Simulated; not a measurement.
# GaH4C4I3N2: properties at the relaxed cell, part 3 of 4

The task, for GaH4C4I3N2: relax it again with other functionals.

DFT PBE+D3(BJ), scalar-relativistic, plane waves, PAW. Steps at another level of theory say so in their titles or inputs.

## (4) Relaxing with LDA

Input file input.yaml:

```yaml
crystal:
  lattice:
    - [7.1876364516, -0.0358964569, -0.0035080806]
    - [0.3225787049, 9.3768237204, -0.0246082564]
    - [1.7186732049, 4.5453495365, 8.08409872]
  atoms:
    - { symbol: Ga, position: [0.135157934, 0.324877256, 0.343626879] }
    - { symbol: Ga, position: [0.864842066, 0.675122744, 0.656373121] }
    - { symbol: H, position: [0.3650480509, 0.5845366006, 0.3577054037] }
    - { symbol: H, position: [0.6349519491, 0.4154633994, 0.6422945963] }
    - { symbol: H, position: [0.4175905824, 0.8916531721, 0.1909014359] }
    - { symbol: H, position: [0.5824094176, 0.1083468279, 0.8090985641] }
    - { symbol: H, position: [0.0517909164, 0.9011919486, 0.8917861345] }
    - { symbol: H, position: [0.9482090836, 0.0988080514, 0.1082138655] }
    - { symbol: H, position: [-0.0103042326, 0.596576483, 0.0633238705] }
    - { symbol: H, position: [1.0103042326, 0.403423517, 0.9366761295] }
    - { symbol: C, position: [0.2955220976, 0.6566003338, 0.2532191562] }
    - { symbol: C, position: [0.7044779024, 0.3433996662, 0.7467808438] }
    - { symbol: C, position: [0.3237353375, 0.8261264247, 0.1598171442] }
    - { symbol: C, position: [0.6762646625, 0.1738735753, 0.8401828558] }
    - { symbol: C, position: [0.1224126398, 0.8317065422, 0.9961773164] }
    - { symbol: C, position: [0.8775873602, 0.1682934578, 0.0038226836] }
    - { symbol: C, position: [0.0890037081, 0.6627779212, 0.0889072646] }
    - { symbol: C, position: [0.9109962919, 0.3372220788, 0.9110927354] }
    - { symbol: I, position: [0.3425629692, 0.2468587401, 0.1466951313] }
    - { symbol: I, position: [0.6574370308, 0.7531412599, 0.8533048687] }
    - { symbol: I, position: [0.2383001376, 0.2389984742, 0.6160728688] }
    - { symbol: I, position: [0.7616998624, 0.7610015258, 0.3839271312] }
    - { symbol: I, position: [0.7848662901, 0.2697881344, 0.3663935741] }
    - { symbol: I, position: [0.2151337099, 0.7302118656, 0.6336064259] }
    - { symbol: "N", position: [0.1776515397, 0.5763397936, 0.2162240563] }
    - { symbol: "N", position: [0.8223484603, 0.4236602064, 0.7837759437] }
    - { symbol: "N", position: [0.239409594, 0.9141189679, 0.0306332724] }
    - { symbol: "N", position: [0.760590406, 0.0858810321, 0.9693667276] }
basis:
  ecutwfc: 420
kpoints:
  mp_grid: { grid: [4, 4, 4] }
hamiltonian:
  xc: lda
scf:
  occupations: { method: gaussian, width: 0.02 }
output:
  forces: true
  stress: true
  eigenvalues: true
relax:
  adjacent_minimum: "off"
  f_tol: 0.005
  max_steps: 50
  cell: { stress_tol: 0.05 }
```

Command:

```
$ dft run input.yaml --threads 8 --pin off --max-ram 22528MiB --backend cpu --events-out ev --progress --plain --runs-dir out
```

Standard output:

```text
Warning: RAYON_NUM_THREADS=8 ignored (pool sized by the plan → 8); use --threads N
[... 7 set-up lines as earlier in the session ...]
Functional definition: SPW92
  exchange = slater_x
  correlation = pw_c
Crystal: 28 atoms, lattice volume = 545.796 Å³
Basis set: ecut = 420 eV, 10643 PW (Γ)
Bands: 122, of which v1, the nominal top of the filled ones, is band 94 counted from 1 (93 counted from 0)
[... 2 set-up lines as earlier in the session ...]
k-points: 36 of 64
[... 17 set-up lines as earlier in the session ...]
Functional: x = slater, c = lda
SCF iter   1: F=—  HF=-55115.928044 eV  |F-HF|=—  |Δ(HF+E_count)|=         —  Δρ=7.71e-3  dr2=2.95e-1  ethr=1.77e-3  ⟨swp⟩=6.7  Hψ=19856  notcnv=0  defer=396
preconditioner: auto → Resta (q_TF=auto, 2.284 Å⁻¹)  ε∞=2.8  [insulator: Δε(μ)=2.259 eV  Ē_g=13.443 eV  σ=0.020 eV  W_gap=1.00  n_scr=110 (ndim 8)  ℏωp=18.0 eV  f_vac=0.160  D(μ)=0.00/eV (n_scr^D=0)  ε∞_Penn≈2.8]
SCF iter   2: F=—  HF=-55115.862758 eV  |F-HF|=—  |Δ(HF+E_count)|=   6.53e-2  Δρ=3.73e-3  dr2=5.06e-2  ethr=1.57e-4  ⟨swp⟩=3.0  Hψ=7692  notcnv=0  defer=792
SCF iter   3: F=—  HF=-55115.853266 eV  |F-HF|=—  |Δ(HF+E_count)|=   9.49e-3  Δρ=1.75e-3  dr2=1.27e-2  ethr=2.69e-5  ⟨swp⟩=2.0  Hψ=6120  notcnv=0  defer=792
SCF iter   4: F=—  HF=-55115.851245 eV  |F-HF|=—  |Δ(HF+E_count)|=   2.02e-3  Δρ=3.98e-4  dr2=8.79e-4  ethr=6.73e-6  ⟨swp⟩=2.0  Hψ=5326  notcnv=0  defer=792
SCF iter   5: F=—  HF=-55115.851227 eV  |F-HF|=—  |Δ(HF+E_count)|=   1.82e-5  Δρ=1.77e-4  dr2=1.65e-4  ethr=4.68e-7  ⟨swp⟩=2.0  Hψ=5710  notcnv=0  defer=792
SCF iter   6: F=—  HF=-55115.851249 eV  |F-HF|=—  |Δ(HF+E_count)|=   2.27e-5  Δρ=4.78e-5  dr2=1.67e-5  ethr=8.79e-8  ⟨swp⟩=2.0  Hψ=5605  notcnv=0  defer=792
SCF iter   7: F=—  HF=-55115.851254 eV  |F-HF|=—  |Δ(HF+E_count)|=   4.64e-6  Δρ=1.39e-5  dr2=1.18e-6  ethr=8.89e-9  ⟨swp⟩=2.0  Hψ=5760  notcnv=0  defer=792
SCF iter   8: F=—  HF=-55115.851255 eV  |F-HF|=—  |Δ(HF+E_count)|=   6.95e-7  Δρ=5.77e-6  dr2=2.02e-7  ethr=6.25e-10  ⟨swp⟩=2.0  Hψ=5716  notcnv=0  defer=792
SCF iter   9: F=-55115.851255 eV  HF=-55115.851255 eV  |F-HF|=9.91e-9  |Δ(HF+E_count)|=   3.98e-8  Δρ=1.98e-6  dr2=2.86e-8  ethr=5.32e-11  ⟨swp⟩=15.4  Hψ=26960  notcnv=0
SCF 1 converged in 9 iterations: F = -55115.851255 eV  dr2 = 2.86e-8
relax step   1: F+E_penalty+E_count = -55115.85125462 eV  Δ(F+E_penalty+E_count) = +0.000e0 eV  max|allowed force component| = 5.941e-1 eV/Å  Δτ_max = 0.0000 Å  P = -2.030 GPa  Ω = 545.796 Å³  (9 SCF iters, dr2 threshold 1.00e-7 eV, accepted)
[... from here on, the SCF cycles and remarks between the steps are left out ...]
relax step   2: F+E_penalty+E_count = -55116.13513540 eV  Δ(F+E_penalty+E_count) = -2.839e-1 eV  max|allowed force component| = 3.008e-1 eV/Å  Δτ_max = 0.1144 Å  P = +0.045 GPa  Ω = 495.156 Å³  energy of the carried Pulay correction = +7.547e-2 eV  (7 SCF iters, dr2 threshold 2.80e-6 eV, accepted)
relax step   3: F+E_penalty+E_count = -55116.14116647 eV  Δ(F+E_penalty+E_count) = -6.031e-3 eV  max|allowed force component| = 1.298e-1 eV/Å  Δτ_max = 0.0638 Å  P = +0.014 GPa  Ω = 500.686 Å³  energy of the carried Pulay correction = +6.687e-2 eV  (7 SCF iters, dr2 threshold 2.80e-6 eV, accepted)
relax step   4: F+E_penalty+E_count = -55116.14243226 eV  Δ(F+E_penalty+E_count) = -1.266e-3 eV  max|allowed force component| = 7.126e-2 eV/Å  Δτ_max = 0.0604 Å  P = -0.047 GPa  Ω = 503.362 Å³  energy of the carried Pulay correction = +6.275e-2 eV  (7 SCF iters, dr2 threshold 1.05e-6 eV, accepted)
relax step   5: F+E_penalty+E_count = -55116.11838759 eV  Δ(F+E_penalty+E_count) = +2.404e-2 eV  max|allowed force component| = 4.856e-1 eV/Å  Δτ_max = 0.0484 Å  P = -0.587 GPa  Ω = 500.520 Å³  energy of the carried Pulay correction = +6.713e-2 eV  (7 SCF iters, dr2 threshold 3.17e-7 eV, rejected (line search))
relax step   6: F+E_penalty+E_count = -55116.14893805 eV  Δ(F+E_penalty+E_count) = -6.506e-3 eV  max|allowed force component| = 4.210e-2 eV/Å  Δτ_max = 0.0242 Å  P = -0.020 GPa  Ω = 500.950 Å³  energy of the carried Pulay correction = +6.647e-2 eV  (10 SCF iters, accepted)
relax step   7: F+E_penalty+E_count = -55116.15255647 eV  Δ(F+E_penalty+E_count) = -3.618e-3 eV  max|allowed force component| = 1.137e-2 eV/Å  Δτ_max = 0.0127 Å  P = +0.005 GPa  Ω = 499.411 Å³  energy of the carried Pulay correction = +6.885e-2 eV  (7 SCF iters, dr2 threshold 1.11e-7 eV, accepted)
relax step   8: F+E_penalty+E_count = -55116.15284401 eV  Δ(F+E_penalty+E_count) = -2.875e-4 eV  max|allowed force component| = 8.161e-3 eV/Å  Δτ_max = 0.0052 Å  P = +0.006 GPa  Ω = 499.307 Å³  energy of the carried Pulay correction = +6.901e-2 eV  (8 SCF iters, dr2 threshold 8.08e-9 eV, accepted)
relax step   9: F+E_penalty+E_count = -55116.13238843 eV  Δ(F+E_penalty+E_count) = +2.046e-2 eV  max|allowed force component| = 4.709e-1 eV/Å  Δτ_max = 0.0143 Å  P = -0.108 GPa  Ω = 499.735 Å³  energy of the carried Pulay correction = +6.835e-2 eV  (9 SCF iters, dr2 threshold 4.16e-9 eV, rejected (line search))
relax step  10: F+E_penalty+E_count = -55116.15286826 eV  Δ(F+E_penalty+E_count) = -2.424e-5 eV  max|allowed force component| = 2.819e-3 eV/Å  Δτ_max = 0.0053 Å  P = +0.003 GPa  Ω = 499.332 Å³  energy of the carried Pulay correction = +6.897e-2 eV  (10 SCF iters, accepted)
relax step  11: F+E_penalty+E_count = -55116.10355323 eV  Δ(F+E_penalty+E_count) = +4.932e-2 eV  max|allowed force component| = 6.540e-3 eV/Å  Δτ_max = 0.0000 Å  P = -0.119 GPa  Ω = 499.332 Å³  stress off target by 1.31e-1 GPa  SCF on the basis re-selected at this cell (its energy is not comparable with the rows above)  (7 SCF iters)
relax step  12: F+E_penalty+E_count = -55116.11439452 eV  Δ(F+E_penalty+E_count) = -1.084e-2 eV  max|allowed force component| = 3.533e-2 eV/Å  Δτ_max = 0.0238 Å  P = +0.033 GPa  Ω = 492.353 Å³  energy of the carried Pulay correction = +1.061e-2 eV  (8 SCF iters, dr2 threshold 4.30e-8 eV, accepted)
relax step  13: F+E_penalty+E_count = -55116.11370143 eV  Δ(F+E_penalty+E_count) = +6.931e-4 eV  max|allowed force component| = 4.722e-2 eV/Å  Δτ_max = 0.0250 Å  P = +0.080 GPa  Ω = 492.453 Å³  energy of the carried Pulay correction = +1.034e-2 eV  (7 SCF iters, dr2 threshold 7.80e-8 eV, rejected (line search))
relax step  14: F+E_penalty+E_count = -55116.11354184 eV  Δ(F+E_penalty+E_count) = +8.527e-4 eV  max|allowed force component| = 9.149e-3 eV/Å  Δτ_max = 0.0122 Å  P = +0.014 GPa  Ω = 493.795 Å³  energy of the carried Pulay correction = +8.329e-3 eV  (10 SCF iters, accepted)
relax step  15: F+E_penalty+E_count = -55116.11285736 eV  Δ(F+E_penalty+E_count) = +6.845e-4 eV  max|allowed force component| = 6.841e-3 eV/Å  Δτ_max = 0.0114 Å  P = +0.003 GPa  Ω = 494.443 Å³  energy of the carried Pulay correction = +7.339e-3 eV  (8 SCF iters, dr2 threshold 5.23e-9 eV, accepted)
relax step  16: F+E_penalty+E_count = -55116.11222876 eV  Δ(F+E_penalty+E_count) = +6.286e-4 eV  max|allowed force component| = 5.221e-3 eV/Å  Δτ_max = 0.0035 Å  P = -0.004 GPa  Ω = 494.863 Å³  energy of the carried Pulay correction = +6.680e-3 eV  (7 SCF iters, dr2 threshold 2.92e-9 eV, accepted)
relax step  17: F+E_penalty+E_count = -55116.10341254 eV  Δ(F+E_penalty+E_count) = +8.816e-3 eV  max|allowed force component| = 3.927e-1 eV/Å  Δτ_max = 0.0106 Å  P = -0.319 GPa  Ω = 495.065 Å³  energy of the carried Pulay correction = +6.420e-3 eV  (9 SCF iters, dr2 threshold 1.70e-9 eV, rejected (line search))
relax step  18: F+E_penalty+E_count = -55116.11310212 eV  Δ(F+E_penalty+E_count) = -8.734e-4 eV  max|allowed force component| = 2.417e-3 eV/Å  Δτ_max = 0.0053 Å  P = +0.004 GPa  Ω = 494.325 Å³  energy of the carried Pulay correction = +7.520e-3 eV  (10 SCF iters, accepted)
relax step  19: F+E_penalty+E_count = -55116.10591871 eV  Δ(F+E_penalty+E_count) = +7.183e-3 eV  max|allowed force component| = 2.226e-3 eV/Å  Δτ_max = 0.0000 Å  P = -0.005 GPa  Ω = 494.325 Å³  stress off target by 1.18e-2 GPa  SCF on the basis re-selected at this cell (its energy is not comparable with the rows above)  (5 SCF iters)
basis re-selected at this cell: Δ(F+E_penalty+E_count) = +7.183e-3 eV, ΔP = -0.009 GPa vs the last step (what re-selecting the basis moved, of the pressure what is left beyond the Pulay correction that the steps carried, after the strain that the cell walked since its last selection, with what the two solves' SCF thresholds leave and, on support functions, any second-order correction that the steps lacked; it is no measure of the basis error at this ecutwfc). This SCF's stress stands 1.18e-2 GPa from its target on what of the cell is left free (relax.cell.stress_tol is 5.00e-2 GPa) and its largest allowed force component is 2.23e-3 eV/Å (relax.f_tol is 5.00e-3 eV/Å): within both
SCF converged after 5 iterations
Free energy (F): -55116.105919 eV
Harris-Foulkes:  -55116.105919 eV  (|F-HF|=2.91e-11)
Internal energy: -55116.105919 eV  (E = F + TS)
E sigma→0 (E₀):  -55116.105919 eV
Fermi energy:    4.135029 eV
--- Per-component energies (eV) ---
  E_band       = -3011.936306
  E_kinetic    = 2723.849853
  E_local      = -21543.050824  (includes V_loc(G=0)·N_el)
  E_nonlocal   = 777.176706
  E_hartree    = 10137.809880
  E_xc         = -1578.359966
  E_vxc        = -1742.834587  (∫ρ·V_xc dr)
  E_paw        = -33003.351726  (= ΣΔE_a)
  E_vpaw       = -3502.688029  (= ΣTr[D̂ρ^β])
  E_aug_tail   = -0.009590  (compensation charges beyond the density's cutoff)
  E_ewald      = -12639.137339
  E_core_change = 8.967086  (= ΣΔE_core)
  E_smearing   = -0.000000  (= −TS)
  E_closure    = 0.000000  (closes the sum)
  Σ components = -55116.105919   (vs F -55116.105919, Δ=0.00e0)
--- Forces (eV/Å), atoms counted from 1 ---
  atom   1  Ga    -0.00043447     0.00111694    -0.00085393
  atom   2  Ga     0.00043447    -0.00111694     0.00085393
  atom   3  H     -0.00002671    -0.00006083     0.00092742
  atom   4  H      0.00002671     0.00006083    -0.00092742
  atom   5  H      0.00011641     0.00065868     0.00046088
  atom   6  H     -0.00011641    -0.00065868    -0.00046088
  atom   7  H     -0.00054860    -0.00018424    -0.00075204
  atom   8  H      0.00054860     0.00018424     0.00075204
  atom   9  H      0.00001469     0.00016378     0.00060332
  atom  10  H     -0.00001469    -0.00016378    -0.00060332
  atom  11  C     -0.00019624    -0.00011536     0.00100368
  atom  12  C      0.00019624     0.00011536    -0.00100368
  atom  13  C     -0.00024545    -0.00027538    -0.00192047
  atom  14  C      0.00024545     0.00027538     0.00192047
  atom  15  C     -0.00222608     0.00045945    -0.00163629
  atom  16  C      0.00222608    -0.00045945     0.00163629
  atom  17  C     -0.00102715    -0.00107778     0.00093266
  atom  18  C      0.00102715     0.00107778    -0.00093266
  atom  19  I      0.00069713    -0.00120293    -0.00187953
  atom  20  I     -0.00069713     0.00120293     0.00187953
  atom  21  I     -0.00010088     0.00053957     0.00029145
  atom  22  I      0.00010088    -0.00053957    -0.00029145
  atom  23  I      0.00101754     0.00039529     0.00027471
  atom  24  I     -0.00101754    -0.00039529    -0.00027471
  atom  25  N     -0.00041077    -0.00031727     0.00067684
  atom  26  N      0.00041077     0.00031727    -0.00067684
  atom  27  N      0.00183631     0.00069454     0.00068960
  atom  28  N     -0.00183631    -0.00069454    -0.00068960
  max |Σ_I F_I| component: 0.00e0 eV/Å
--- Stress (GPa, compression-positive) ---
       -0.003771      -0.005453       0.003766
       -0.005453      -0.004871       0.000568
        0.003766       0.000568      -0.006850
  P = ⅓ Tr σ = -0.0052 GPa (-0.052 kbar)
--- Band table (eV; the first three rows and the last of 36) ---
  k-point 0: bands = ["-40.6118", "-40.6118", "-40.5501", "-40.5501", "-40.5455", "-40.5455", "-40.5173", "-40.5173", "-40.4961", "-40.4961", "-40.4534", "-40.4534", "-40.4499", "-40.4499", "-40.4340", "-40.4340", "-40.4284", "-40.4284", "-40.3854", "-40.3854", "-40.3847", "-40.3847", "-40.2862", "-40.2862", "-40.2859", "-40.2859", "-40.2683", "-40.2682", "-40.2680", "-40.2680", "-16.9153", "-16.8926", "-14.8532", "-14.7832", "-11.3947", "-11.3792", "-11.3320", "-11.3316", "-11.3270", "-11.3219", "-11.3008", "-11.2962", "-11.2021", "-11.2020", "-11.1226", "-11.0930", "-8.8955", "-8.8717", "-8.5527", "-8.5017", "-8.2131", "-8.0952", "-8.0747", "-8.0295", "-7.9895", "-7.9709", "-5.4084", "-5.3506", "-5.0699", "-5.0344", "-3.7099", "-3.3277", "-3.1560", "-3.0759", "-2.7729", "-2.6696", "-2.6129", "-2.4786", "-1.3262", "-1.2301", "-0.8383", "-0.5740", "-0.2816", "-0.1616", "0.2900", "0.3995", "0.8483", "0.9539", "1.0313", "1.1915", "1.6012", "1.7024", "1.9796", "2.0672", "2.1534", "2.2068", "2.3856", "2.5473", "2.5884", "2.6553", "2.6851", "2.7544", "2.8845", "2.9306", "5.3411", "5.4641", "6.1289", "6.3841", "6.3900", "6.6115", "8.0488", "8.2833", "8.6987", "8.8445", "8.8856", "8.9537", "9.0602", "9.4547", "9.4777", "9.6542", "9.8287", "10.3006", "10.3411", "10.4571", "10.5524", "10.6753", "10.8555", "11.0548", "11.1332", "11.3103", "11.3785", "11.4929"]
[... 3 lines left out ...]
--- Relaxed structure (17 steps of the walk, 13 accepted, 2 SCFs on fresh bases) ---
  F+E_penalty+E_count = -55116.10591871 eV   max|allowed force component| = 2.226e-3 eV/Å   (the final SCF, on the basis selected at the relaxed cell)
  cell:  # Å, volume = 494.3250 Å³
    - [6.947329837443356, -0.05256755221392386, 0.011528262154729848]
    - [0.2887549932891835, 9.132582357804448, -0.06320669130219894]
    - [1.6666401661857608, 4.3884216495723445, 7.761359337071482]
  atoms:
    - { symbol: Ga, position: [0.137326261755233, 0.3284831436212514, 0.34203221737407397] }
    - { symbol: Ga, position: [0.8626737382447671, 0.6715168563787488, 0.6579677826259259] }
    - { symbol: H, position: [0.37445772215309564, 0.5872452751601264, 0.35966396623267927] }
    - { symbol: H, position: [0.6255422778469043, 0.4127547248398736, 0.6403360337673211] }
    - { symbol: H, position: [0.4269092289276656, 0.9019508844427501, 0.18801019282760315] }
    - { symbol: H, position: [0.5730907710723345, 0.09804911555725038, 0.8119898071723968] }
    - { symbol: H, position: [0.042705686570778556, 0.9088558618396496, 0.8828726846434383] }
    - { symbol: H, position: [0.9572943134292216, 0.09114413816035008, 0.11712731535656191] }
    - { symbol: H, position: [-0.02059131704248228, 0.596813758414556, 0.06071502439854321] }
    - { symbol: H, position: [1.020591317042482, 0.4031862415854438, 0.939284975601457] }
    - { symbol: C, position: [0.30034586949573994, 0.6609266265528294, 0.2518455408341233] }
    - { symbol: C, position: [0.6996541305042606, 0.33907337344717087, 0.7481544591658766] }
    - { symbol: C, position: [0.32811017505267726, 0.8338280700631483, 0.15628490857099575] }
    - { symbol: C, position: [0.6718898249473227, 0.16617192993685181, 0.8437150914290041] }
    - { symbol: C, position: [0.11832705283003725, 0.8379172882929897, 0.9903853675869089] }
    - { symbol: C, position: [0.8816729471699631, 0.16208271170700933, 0.00961463241309134] }
    - { symbol: C, position: [0.08502654621737767, 0.6655884986230871, 0.08563114531065975] }
    - { symbol: C, position: [0.9149734537826224, 0.3344115013769128, 0.9143688546893406] }
    - { symbol: I, position: [0.3481521793663709, 0.24690753300388163, 0.14159878665513326] }
    - { symbol: I, position: [0.6518478206336287, 0.7530924669961188, 0.8584012133448669] }
    - { symbol: I, position: [0.2406973327233295, 0.23986908787273276, 0.6216192075083462] }
    - { symbol: I, position: [0.7593026672766704, 0.7601309121272674, 0.3783807924916538] }
    - { symbol: I, position: [0.7804130450888261, 0.26904864229286746, 0.3652505370692183] }
    - { symbol: I, position: [0.219586954911174, 0.7309513577071327, 0.6347494629307818] }
    - { symbol: N, position: [0.17872079753424275, 0.5789710049335447, 0.21428813657122095] }
    - { symbol: N, position: [0.8212792024657574, 0.42102899506645525, 0.7857118634287793] }
    - { symbol: N, position: [0.23942599999935626, 0.9218046337297698, 0.025106972970883355] }
    - { symbol: N, position: [0.7605740000006437, 0.07819536627023049, 0.9748930270291167] }
```

Wall time 9.6 min (8 threads of Arm Neoverse V2, shared host); peak memory 3.8 GiB.

Step by step:

```
step  E - E(step 1) (eV/cell)  largest force component (eV/Å)  pressure (GPa)  volume (Å³)
   1                   0.0000                          0.5941           -2.03       545.80
   2                  -0.2839                          0.3008            0.04       495.16
   3                  -0.2899                          0.1298            0.01       500.69
   4                  -0.2912                          0.0713           -0.05       503.36
   5                  -0.2671                          0.4856           -0.59       500.52
   6                  -0.2977                          0.0421           -0.02       500.95
   7                  -0.3013                          0.0114            0.00       499.41
   8                  -0.3016                          0.0082            0.01       499.31
   9                  -0.2811                          0.4709           -0.11       499.73
  10                  -0.3016                          0.0028            0.00       499.33
  11                  -0.2523                          0.0065           -0.12       499.33
  12                  -0.2631                          0.0353            0.03       492.35
  13                  -0.2624                          0.0472            0.08       492.45
  14                  -0.2623                          0.0091            0.01       493.80
  15                  -0.2616                          0.0068            0.00       494.44
  16                  -0.2610                          0.0052            0.00       494.86
  17                  -0.2522                          0.3927           -0.32       495.06
  18                  -0.2618                          0.0024            0.00       494.32
  19                  -0.2547                          0.0022           -0.01       494.32
```

Step 1 is the start. Steps 11, 19 each repeat the geometry before them on a plane-wave basis chosen anew, so the energy can jump there without any move. Steps 5, 9, 13, 17 were tried and not accepted.

|  | before | after | change |
| --- | --- | --- | --- |
| a (Å) | 7.188 | 6.948 | -3.3 % |
| b (Å) | 9.382 | 9.137 | -2.6 % |
| c (Å) | 9.432 | 9.071 | -3.8 % |
| α (°) | 60.95 | 61.09 | +0.2 % |
| β (°) | 79.67 | 79.54 | -0.2 % |
| γ (°) | 88.32 | 88.62 | +0.3 % |
| volume (Å³/atom) | 19.49 | 17.65 | -9.4 % |
| shortest distance (Å) | 1.089 | 1.097 | +0.7 % |
| space group (0.01 Å) | P-1 | P-1 | same |

Forces and stress were held to the start's 2 operations: a distortion of lower symmetry was not tested.

[end of part 3 of 4]
